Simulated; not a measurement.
# TiCH₃+ (singlet): one geometry, many settings

What do other methods and options give for TiCH₃+ (singlet) at this geometry, and how long do they take?

Method: the settings change from run to run; program: unnamed code, Gaussian basis.

26 further runs of the same task are left out: 9 that didn't finish, 17 set aside as unsound or not needed. Runs told in other sessions of the task aren't counted.

## (1) What is computed

The geometry is a PBE0/def2-TZVP stationary point (not a proven minimum) of the parent state, kept for this charge and spin.

5 atoms, charge 1, spin multiplicity 1.

Atoms are counted from 1 here; the program's logs count them from 0.

Bond lengths: Ti1–C2 2.062 Å, C2–H3 1.097 Å, C2–H4 1.096 Å, C2–H5 1.097 Å. Angles: Ti1–C2–H3 109.2°, Ti1–C2–H4 110.8°, Ti1–C2–H5 109.2°, H3–C2–H4 109.3°, H3–C2–H5 109.0°, H4–C2–H5 109.3°.

## (2) BCCD on RHF/def2-SVP

Contents of in.yaml:

```yaml
crystal:
  periodic: [false, false, false]
  atoms:
    - {symbol: Ti, position_ang: [0.000000, 0.000119, 0.510737]}
    - {symbol: C, position_ang: [0.000001, 0.001372, -1.551684]}
    - {symbol: H, position_ang: [-0.893080, -0.523764, -1.912121]}
    - {symbol: H, position_ang: [0.000017, 1.025571, -1.940604]}
    - {symbol: H, position_ang: [0.893066, -0.523791, -1.912120]}
basis:
  gaussian: {orbitals: def2-SVP}
total_charge: 1
magnetization: {spin_polarized: false}
correlation: {method: bccd, electrons: outside_noble_gas, diis_vectors: 4}
output: {forces: true}
```

Run with:

```console
$ dft run in.yaml --threads 1 --pin off --events-out ev --progress --plain --max-ram 2393MiB
```

The log of the run:

```text
Functional definition: HF
  name "HF"
  cite "Fock, Z. Phys. 61, 126 (1930) doi:10.1007/BF01340294"
  parent pbe
  exchange = exact_x
  correlation = 0
654 factors; integrals over basis functions are off by at most 1.2e-3 eV
mean field evaluation 1: about -24135.6323 eV, gradient 5.9e1 eV
mean field evaluation 2: about -24135.6343 eV, gradient 5.9e1 eV
mean field evaluation 4: about -24148.9308 eV, gradient 1.9e1 eV
mean field evaluation 8: about -24151.1927 eV, gradient 6.2e-1 eV
mean field evaluation 16: about -24151.1992 eV, gradient 1.5e-2 eV
mean field evaluation 32: about -24152.1715 eV, gradient 2.3e-6 eV
mean field evaluation 64: about -24151.1990 eV, gradient 2.9e-3 eV
mean field evaluation 96: about -24152.1678 eV, gradient 2.0e0 eV
mean field evaluation 128: about -24152.1707 eV, gradient 1.9e-1 eV
mean field evaluation 160: about -24151.0665 eV, gradient 4.6e0 eV
mean field evaluation 192: about -24151.9990 eV, gradient 1.1e1 eV
mean field evaluation 224: about -24152.1715 eV, gradient 1.0e-4 eV
mean field evaluation 256: about -24150.6656 eV, gradient 6.2e0 eV
mean field evaluation 288: about -24151.4849 eV, gradient 4.5e0 eV
mean field evaluation 320: about -24152.1707 eV, gradient 1.4e-6 eV
mean field evaluation 352: about -24151.2828 eV, gradient 1.9e0 eV
mean field evaluation 384: about -24151.3337 eV, gradient 1.4e-2 eV
mean field evaluation 416: about -24151.1992 eV, gradient 1.4e-2 eV
mean field evaluation 448: about -24152.1406 eV, gradient 7.5e-1 eV
mean field evaluation 480: about -24148.0701 eV, gradient 3.4e1 eV
mean field evaluation 512: about -24151.1904 eV, gradient 1.1e0 eV
mean field evaluation 544: about -24143.4434 eV, gradient 1.3e1 eV
mean field evaluation 576: about -24140.9098 eV, gradient 2.4e-2 eV
mean field evaluation 608: about -24138.2010 eV, gradient 1.3e-1 eV
mean field evaluation 640: about -24135.5895 eV, gradient 7.6e-1 eV
mean field evaluation 672: about -24152.1375 eV, gradient 1.5e0 eV
mean field evaluation 704: about -24152.1707 eV, gradient 2.9e-3 eV
mean field evaluation 736: about -24151.3343 eV, gradient 9.4e-4 eV
mean field evaluation 768: about -24152.1715 eV, gradient 9.4e-3 eV
mean field evaluation 800: about -24152.1707 eV, gradient 1.1e-4 eV
mean field evaluation 832: about -24151.3304 eV, gradient 5.2e-1 eV
mean field evaluation 864: about -24151.8352 eV, gradient 9.0e-1 eV
mean field evaluation 896: about -24151.3343 eV, gradient 1.2e-3 eV
mean field evaluation 928: about -24150.8149 eV, gradient 5.2e0 eV
mean field -24152.17154552 eV, -887.5759333681 hartree, gradient 9.0e-11 eV, S^2 0.000000; 23 other end points of the search recorded, 0 dependent functions left out; unrestricted orbitals would lower it
mean field evaluation 960: about -24153.2131 eV, gradient 5.2e-1 eV
mean field evaluation 992: about -24152.1580 eV, gradient 1.6e0 eV
mean field evaluation 1024: about -24151.1565 eV, gradient 8.6e-1 eV
mean field evaluation 1056: about -24153.1610 eV, gradient 6.3e-1 eV
mean field evaluation 1088: about -24153.2877 eV, gradient 1.0e-1 eV
mean field evaluation 1120: about -24153.2970 eV, gradient 7.5e-3 eV
mean field evaluation 1152: about -24151.1990 eV, gradient 6.5e-4 eV
mean field evaluation 1184: about -24153.2945 eV, gradient 6.5e-1 eV
mean field evaluation 1216: about -24153.2975 eV, gradient 7.1e-2 eV
mean field evaluation 1248: about -24153.1732 eV, gradient 3.4e0 eV
mean field evaluation 1280: about -24147.7926 eV, gradient 2.2e1 eV
mean field evaluation 1312: about -24151.9013 eV, gradient 1.9e0 eV
mean field evaluation 1344: about -24153.2850 eV, gradient 1.6e0 eV
mean field evaluation 1376: about -24153.1627 eV, gradient 5.6e-1 eV
mean field evaluation 1408: about -24153.2051 eV, gradient 3.1e-1 eV
mean field evaluation 1440: about -24152.1707 eV, gradient 1.8e-4 eV
mean field evaluation 1472: about -24152.1707 eV, gradient 6.1e-6 eV
determinant -24152.17154552 eV, -887.5759333681 hartree, with singles and doubles -24158.21614615 eV, -887.7980683441 hartree
determinant -24152.17072063 eV, -887.5759030538 hartree, with singles and doubles -24158.21559227 eV, -887.7980479892 hartree
determinant -24151.33425740 eV, -887.5451635973 hartree, with singles and doubles -24157.51311066 eV, -887.7722322664 hartree
determinant -24151.32600694 eV, -887.5448603981 hartree, with singles and doubles -24157.50151276 eV, -887.7718060514 hartree
determinant -24151.19898756 eV, -887.5401925223 hartree, with singles and doubles -24157.45402262 eV, -887.7700608209 hartree
determinant -24152.17154552 eV, -887.5759333681 hartree, with singles and doubles -24158.28346327 eV, -887.8005422026 hartree
determinant -24152.17072063 eV, -887.5759030538 hartree, with singles and doubles -24158.28344874 eV, -887.8005416687 hartree
determinant -24152.17072063 eV, -887.5759030538 hartree, with singles and doubles -24158.19702009 eV, -887.7973654743 hartree
determinant -24151.33425740 eV, -887.5451635973 hartree, with singles and doubles -24157.47805443 eV, -887.7709439734 hartree
determinant -24151.32600694 eV, -887.5448603981 hartree, with singles and doubles -24157.46566259 eV, -887.7704885817 hartree
determinant -24152.17072063 eV, -887.5759030538 hartree, with singles and doubles -24158.28346396 eV, -887.8005422279 hartree
unrestricted determinant -24153.29699201 eV, -887.6172927635 hartree, S^2 1.0024
10 core orbitals not correlated: weight in the atoms' cores, before any rotation towards them, 0.999 or more for the frozen orbitals, at most 0.000 for the correlated occupied ones
reference -24152.17154552 eV, -887.5759333681 hartree; 5, 5 occupied and 45, 45 virtual orbitals, 654 factors
second order -5.13861369 eV of doubles, -0.00000000 eV of singles
cycle   1  -6.10136692 eV  change    1.1e-2 eV  update   8.3e-3
cycle   2  -6.10178264 eV  change   -4.2e-4 eV  update   2.3e-3
cycle   3  -6.10076302 eV  change    1.0e-3 eV  update   1.6e-3
cycle   4  -6.09968828 eV  change    1.1e-3 eV  update   1.1e-3
cycle   5  -6.09900033 eV  change    6.9e-4 eV  update   9.4e-4
cycle   6  -6.09789146 eV  change    1.1e-3 eV  update   7.9e-4
cycle   7  -6.09729581 eV  change    6.0e-4 eV  update   6.5e-4
cycle   8  -6.09685995 eV  change    4.4e-4 eV  update   5.5e-4
cycle   9  -6.09665123 eV  change    2.1e-4 eV  update   4.6e-4
cycle  10  -6.09675280 eV  change   -1.0e-4 eV  update   3.8e-4
cycle  11  -6.09673223 eV  change    2.1e-5 eV  update   3.2e-4
cycle  12  -6.09692673 eV  change   -1.9e-4 eV  update   2.9e-4
cycle  13  -6.09696401 eV  change   -3.7e-5 eV  update   2.7e-4
cycle  14  -6.09708935 eV  change   -1.3e-4 eV  update   2.4e-4
cycle  15  -6.09704893 eV  change    4.0e-5 eV  update   2.1e-4
cycle  16  -6.09692654 eV  change    1.2e-4 eV  update   1.8e-4
cycle  17  -6.09679087 eV  change    1.4e-4 eV  update   1.6e-4
cycle  18  -6.09647501 eV  change    3.2e-4 eV  update   1.4e-4
cycle  19  -6.09621011 eV  change    2.6e-4 eV  update   1.2e-4
cycle  20  -6.09606020 eV  change    1.5e-4 eV  update   9.8e-5
cycle  21  -6.09600067 eV  change    6.0e-5 eV  update   8.8e-5
cycle  22  -6.09593744 eV  change    6.3e-5 eV  update   8.2e-5
cycle  23  -6.09595207 eV  change   -1.5e-5 eV  update   7.0e-5
cycle  24  -6.09595349 eV  change   -1.4e-6 eV  update   5.9e-5
cycle  25  -6.09598315 eV  change   -3.0e-5 eV  update   5.1e-5
cycle  26  -6.09598761 eV  change   -4.5e-6 eV  update   4.2e-5
cycle  27  -6.09598002 eV  change    7.6e-6 eV  update   3.6e-5
cycle  28  -6.09595670 eV  change    2.3e-5 eV  update   3.1e-5
cycle  29  -6.09592804 eV  change    2.9e-5 eV  update   2.7e-5
cycle  30  -6.09590833 eV  change    2.0e-5 eV  update   2.4e-5
cycle  31  -6.09588937 eV  change    1.9e-5 eV  update   2.3e-5
cycle  32  -6.09587949 eV  change    9.9e-6 eV  update   2.1e-5
cycle  33  -6.09588050 eV  change   -1.0e-6 eV  update   1.9e-5
cycle  34  -6.09589091 eV  change   -1.0e-5 eV  update   1.8e-5
cycle  35  -6.09591186 eV  change   -2.1e-5 eV  update   1.6e-5
cycle  36  -6.09595109 eV  change   -3.9e-5 eV  update   1.4e-5
cycle  37  -6.09596751 eV  change   -1.6e-5 eV  update   9.8e-6
cycle  38  -6.09597969 eV  change   -1.2e-5 eV  update   7.7e-6
cycle  39  -6.09598221 eV  change   -2.5e-6 eV  update   6.3e-6
cycle  40  -6.09598343 eV  change   -1.2e-6 eV  update   5.4e-6
cycle  41  -6.09597943 eV  change    4.0e-6 eV  update   4.5e-6
cycle  42  -6.09597705 eV  change    2.4e-6 eV  update   3.9e-6
cycle  43  -6.09597518 eV  change    1.9e-6 eV  update   3.5e-6
cycle  44  -6.09597469 eV  change    4.9e-7 eV  update   3.1e-6
cycle  45  -6.09597578 eV  change   -1.1e-6 eV  update   2.6e-6
cycle  46  -6.09597704 eV  change   -1.3e-6 eV  update   2.1e-6
cycle  47  -6.09598009 eV  change   -3.1e-6 eV  update   1.8e-6
cycle  48  -6.09598231 eV  change   -2.2e-6 eV  update   1.5e-6
cycle  49  -6.09598426 eV  change   -2.0e-6 eV  update   1.3e-6
cycle  50  -6.09598486 eV  change   -6.0e-7 eV  update   9.9e-7
cycle  51  -6.09598598 eV  change   -1.1e-6 eV  update   7.5e-7
cycle  52  -6.09598636 eV  change   -3.9e-7 eV  update   6.5e-7
cycle  53  -6.09598669 eV  change   -3.2e-7 eV  update   5.6e-7
cycle  54  -6.09598726 eV  change   -5.7e-7 eV  update   4.1e-7
cycle  55  -6.09598751 eV  change   -2.5e-7 eV  update   2.7e-7
cycle  56  -6.09598767 eV  change   -1.6e-7 eV  update   2.0e-7
cycle  57  -6.09598775 eV  change   -8.3e-8 eV  update   1.8e-7
cycle  58  -6.09598771 eV  change    4.4e-8 eV  update   1.2e-7
cycle  59  -6.09598774 eV  change   -3.4e-8 eV  update   1.4e-7
cycle  60  -6.09598781 eV  change   -7.0e-8 eV  update   1.2e-7
cycle  61  -6.09598782 eV  change   -5.0e-9 eV  update   1.1e-7
cycle   1  -6.09598754 eV  update   3.2e-7
cycle   2  -6.09598752 eV  change    3.0e-8 eV  update   2.5e-7
cycle   3  -6.09598759 eV  change   -7.9e-8 eV  update   2.0e-7
cycle   4  -6.09598762 eV  change   -2.8e-8 eV  update   1.6e-7
cycle   5  -6.09598766 eV  change   -4.2e-8 eV  update   1.2e-7
cycle   6  -6.09598767 eV  change   -1.8e-9 eV  update   9.8e-8
cycle   7  -6.09598767 eV  change   -2.1e-9 eV  update   7.9e-8
cycle   8  -6.09598768 eV  change   -8.1e-9 eV  update   6.8e-8
cycle   9  -6.09598767 eV  change    4.0e-9 eV  update   6.2e-8
cycle  10  -6.09598768 eV  change   -5.1e-9 eV  update   5.9e-8
cycle  11  -6.09598767 eV  change    2.7e-9 eV  update   5.6e-8
cycle  12  -6.09598768 eV  change   -5.3e-9 eV  update   5.1e-8
cycle  13  -6.09598768 eV  change   -4.3e-9 eV  update   4.4e-8
cycle  14  -6.09598769 eV  change   -1.0e-8 eV  update   4.1e-8
cycle  15  -6.09598771 eV  change   -1.7e-8 eV  update   3.8e-8
cycle  16  -6.09598773 eV  change   -2.2e-8 eV  update   3.4e-8
cycle  17  -6.09598777 eV  change   -3.4e-8 eV  update   3.0e-8
cycle  18  -6.09598778 eV  change   -1.7e-8 eV  update   2.5e-8
cycle  19  -6.09598779 eV  change   -4.8e-9 eV  update   2.2e-8
cycle  20  -6.09598778 eV  change    7.9e-9 eV  update   2.0e-8
cycle  21  -6.09598777 eV  change    1.1e-8 eV  update   1.9e-8
cycle  22  -6.09598775 eV  change    1.6e-8 eV  update   1.7e-8
cycle  23  -6.09598774 eV  change    1.3e-8 eV  update   1.6e-8
cycle  24  -6.09598773 eV  change    6.6e-9 eV  update   1.5e-8
cycle  25  -6.09598773 eV  change    2.4e-9 eV  update   1.4e-8
cycle  26  -6.09598774 eV  change   -5.4e-9 eV  update   1.3e-8
cycle  27  -6.09598774 eV  change   -6.8e-9 eV  update   1.2e-8
cycle  28  -6.09598775 eV  change   -1.0e-8 eV  update   1.1e-8
cycle  29  -6.09598776 eV  change   -8.5e-9 eV  update   1.1e-8
cycle  30  -6.09598777 eV  change   -5.2e-9 eV  update   9.7e-9
cycle  31  -6.09598777 eV  change   -2.4e-9 eV  update   8.8e-9
cycle  32  -6.09598777 eV  change    3.0e-9 eV  update   8.0e-9
cycle  33  -6.09598776 eV  change    4.2e-9 eV  update   7.2e-9
cycle  34  -6.09598776 eV  change    5.3e-9 eV  update   6.5e-9
cycle  35  -6.09598775 eV  change    4.6e-9 eV  update   6.1e-9
cycle  36  -6.09598775 eV  change    3.3e-9 eV  update   5.7e-9
cycle  37  -6.09598775 eV  change    3.0e-9 eV  update   5.4e-9
cycle  38  -6.09598774 eV  change   9.3e-10 eV  update   5.2e-9
cycle  39  -6.09598774 eV  change  -1.3e-10 eV  update   5.0e-9
cycle  40  -6.09598775 eV  change   -1.5e-9 eV  update   4.8e-9
cycle  41  -6.09598775 eV  change   -2.4e-9 eV  update   4.6e-9
cycle  42  -6.09598775 eV  change   -2.7e-9 eV  update   4.4e-9
cycle  43  -6.09598775 eV  change   -3.1e-9 eV  update   4.2e-9
cycle  44  -6.09598776 eV  change   -1.3e-9 eV  update   4.0e-9
cycle  45  -6.09598776 eV  change  -5.6e-11 eV  update   3.8e-9
cycle  46  -6.09598775 eV  change    1.7e-9 eV  update   3.5e-9
cycle  47  -6.09598775 eV  change    3.2e-9 eV  update   3.3e-9
cycle  48  -6.09598775 eV  change    3.4e-9 eV  update   3.0e-9
cycle  49  -6.09598774 eV  change    2.9e-9 eV  update   2.8e-9
cycle  50  -6.09598774 eV  change    1.5e-9 eV  update   2.6e-9
cycle  51  -6.09598774 eV  change   5.2e-10 eV  update   2.5e-9
cycle  52  -6.09598774 eV  change   -1.0e-9 eV  update   2.3e-9
cycle  53  -6.09598775 eV  change   -1.7e-9 eV  update   2.2e-9
cycle  54  -6.09598775 eV  change   -2.4e-9 eV  update   2.1e-9
cycle  55  -6.09598775 eV  change   -1.5e-9 eV  update   1.9e-9
cycle  56  -6.09598775 eV  change  -7.8e-10 eV  update   1.9e-9
cycle  57  -6.09598775 eV  change  -1.1e-10 eV  update   1.8e-9
cycle  58  -6.09598775 eV  change    1.1e-9 eV  update   1.7e-9
cycle  59  -6.09598775 eV  change    1.8e-9 eV  update   1.5e-9
cycle  60  -6.09598775 eV  change    2.2e-9 eV  update   1.4e-9
cycle  61  -6.09598774 eV  change    1.1e-9 eV  update   1.2e-9
the calculation of the forces begins
Total energy: -24158.26753327 eV, -887.7999567857 hartree
Atom 0 at     0.000000     0.000119     0.510737 Å, force    -0.000000     0.007156     0.616001 eV/Å
Atom 1 at     0.000001     0.001372    -1.551684 Å, force    -0.000001    -0.061337    -0.130816 eV/Å
Atom 2 at    -0.893080    -0.523764    -1.912121 Å, force    -0.190406    -0.090808    -0.156908 eV/Å
Atom 3 at     0.000017     1.025571    -1.940604 Å, force     0.000004     0.235804    -0.171369 eV/Å
Atom 4 at     0.893066    -0.523791    -1.912120 Å, force     0.190404    -0.090814    -0.156908 eV/Å
Dipole moment:    -0.000001    -0.011832     1.171335 e Å
```

Wall time 39 s (1 thread of Arm Neoverse V2, shared host).

From the report: correlation -6.0960 eV; largest double amplitude 0.15.

## (3) HF/def2-SVP

Changes to in.yaml since step 2:

```diff
@@ -9,6 +9,6 @@
 basis:
-  gaussian: {orbitals: def2-SVP}
+  gaussian: {orbitals: def2-SVP, point_charges: [{charge: 1.00, position_ang: [3.489, -0.354, 0.617]}]}
 total_charge: 1
 magnetization: {spin_polarized: false}
-correlation: {method: bccd, electrons: outside_noble_gas, diis_vectors: 4}
-output: {forces: true}
+hamiltonian: {xc: hf}
+output: {forces: true, orbitals: {seedname: orbitals}}
```

The command is unchanged.

The log of the run:

```text
Functional definition: HF
  name "HF"
  cite "Fock, Z. Phys. 61, 126 (1930) doi:10.1007/BF01340294"
  parent pbe
  exchange = exact_x
  correlation = 0
654 factors; integrals over basis functions are off by at most 1.2e-3 eV
mean field evaluation 1: about -24132.4669 eV, gradient 5.9e1 eV
mean field evaluation 2: about -24132.4649 eV, gradient 5.9e1 eV
mean field evaluation 4: about -24145.3084 eV, gradient 2.0e1 eV
mean field evaluation 8: about -24147.6205 eV, gradient 9.6e-1 eV
mean field evaluation 16: about -24148.0642 eV, gradient 4.3e0 eV
mean field evaluation 32: about -24148.0994 eV, gradient 7.2e0 eV
mean field evaluation 64: about -24147.7037 eV, gradient 2.0e0 eV
mean field evaluation 96: about -24147.0491 eV, gradient 2.5e-1 eV
mean field evaluation 128: about -24139.1186 eV, gradient 2.1e1 eV
mean field evaluation 160: about -24148.2337 eV, gradient 1.9e-1 eV
mean field evaluation 192: about -24148.2437 eV, gradient 7.7e-2 eV
mean field evaluation 224: about -24141.9930 eV, gradient 1.6e1 eV
mean field evaluation 256: about -24138.5127 eV, gradient 2.1e1 eV
mean field evaluation 288: about -24147.7970 eV, gradient 7.1e-1 eV
mean field -24148.24775091 eV, -887.4317365757 hartree, gradient 5.9e-7 eV, S^2 0.000000; 3 other end points of the search recorded, 0 dependent functions left out
the calculation of the forces begins
reference -24148.24775091 eV, -887.4317365757 hartree; 15, 15 occupied and 45, 45 virtual orbitals, 654 factors
Total energy: -24148.24775091 eV, -887.4317365757 hartree
Atom 0 at     0.000000     0.000119     0.510737 Å, force    -1.332262     0.132507     0.766062 eV/Å
Atom 1 at     0.000001     0.001372    -1.551684 Å, force     0.576266    -0.038476    -0.136725 eV/Å
Atom 2 at    -0.893080    -0.523764    -1.912121 Å, force     0.047220     0.011922     0.013966 eV/Å
Atom 3 at     0.000017     1.025571    -1.940604 Å, force    -0.010295    -0.052917    -0.128083 eV/Å
Atom 4 at     0.893066    -0.523791    -1.912120 Å, force    -0.118897     0.028249    -0.350360 eV/Å
Dipole moment:    -0.316787     0.029142     1.145490 e Å
```

Run time: 2.3 s. Hardware: 1 thread of Arm Neoverse V2, shared host.

(Continued in part 2 of 2.)
